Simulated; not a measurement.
TiB2Mo: equation of state with r2SCAN

The system is TiB2Mo.

```xyz
4
Lattice="3.0764 0.0000 0.0000 0.0000 1.5855 4.2132 0.0000 -1.5855 4.2132" Properties=species:S:1:pos:R:3 pbc="T T T"
Mo    1.5382    0.0000    7.1962
Ti    0.0000    0.0000    1.2412
B     0.0000    0.0000    3.7070
B     1.5382    0.0000    4.7082
```

The cell comes from a database or a generator and needn't be the stable form of this composition.

```
Program             : unnamed code
Task                : equation of state
Functional          : r2SCAN
Potentials or basis : built-in PAW
Cutoff              : 500 eV
Density cutoff      : 2000 eV
k mesh              : 9 × 9 × 9
Occupations         : fermi-dirac, width 0.05 eV
Spin                : no spin polarisation
```

| Item | Value |
| --- | --- |
| Equilibrium volume | 10.25 Å³/atom |
| Bulk modulus at fixed shape and positions | 279 GPa |
| Pressure derivative of the bulk modulus | 4.1 |

Energy against volume, from the lowest point:
```csv
volume (Å³/atom),energy (meV/atom)
9.659,33.35
9.864,13.80
10.070,2.97
10.275,0.00
10.481,4.14
10.686,14.71
10.892,31.09
```


Caveat: the cell was scaled at fixed shape and fractional positions, which overstates the stiffness of a crystal with free parameters, most of all of layers and chains; the PAW data sets were made with another functional, which shifts forces and pressure a little.

Run time: a run of the r2SCAN equation of state behind this (4 atoms in its input) took 89 s on 2 threads of Arm Neoverse V2. The host was shared, so the time is rough. The program was a development build.
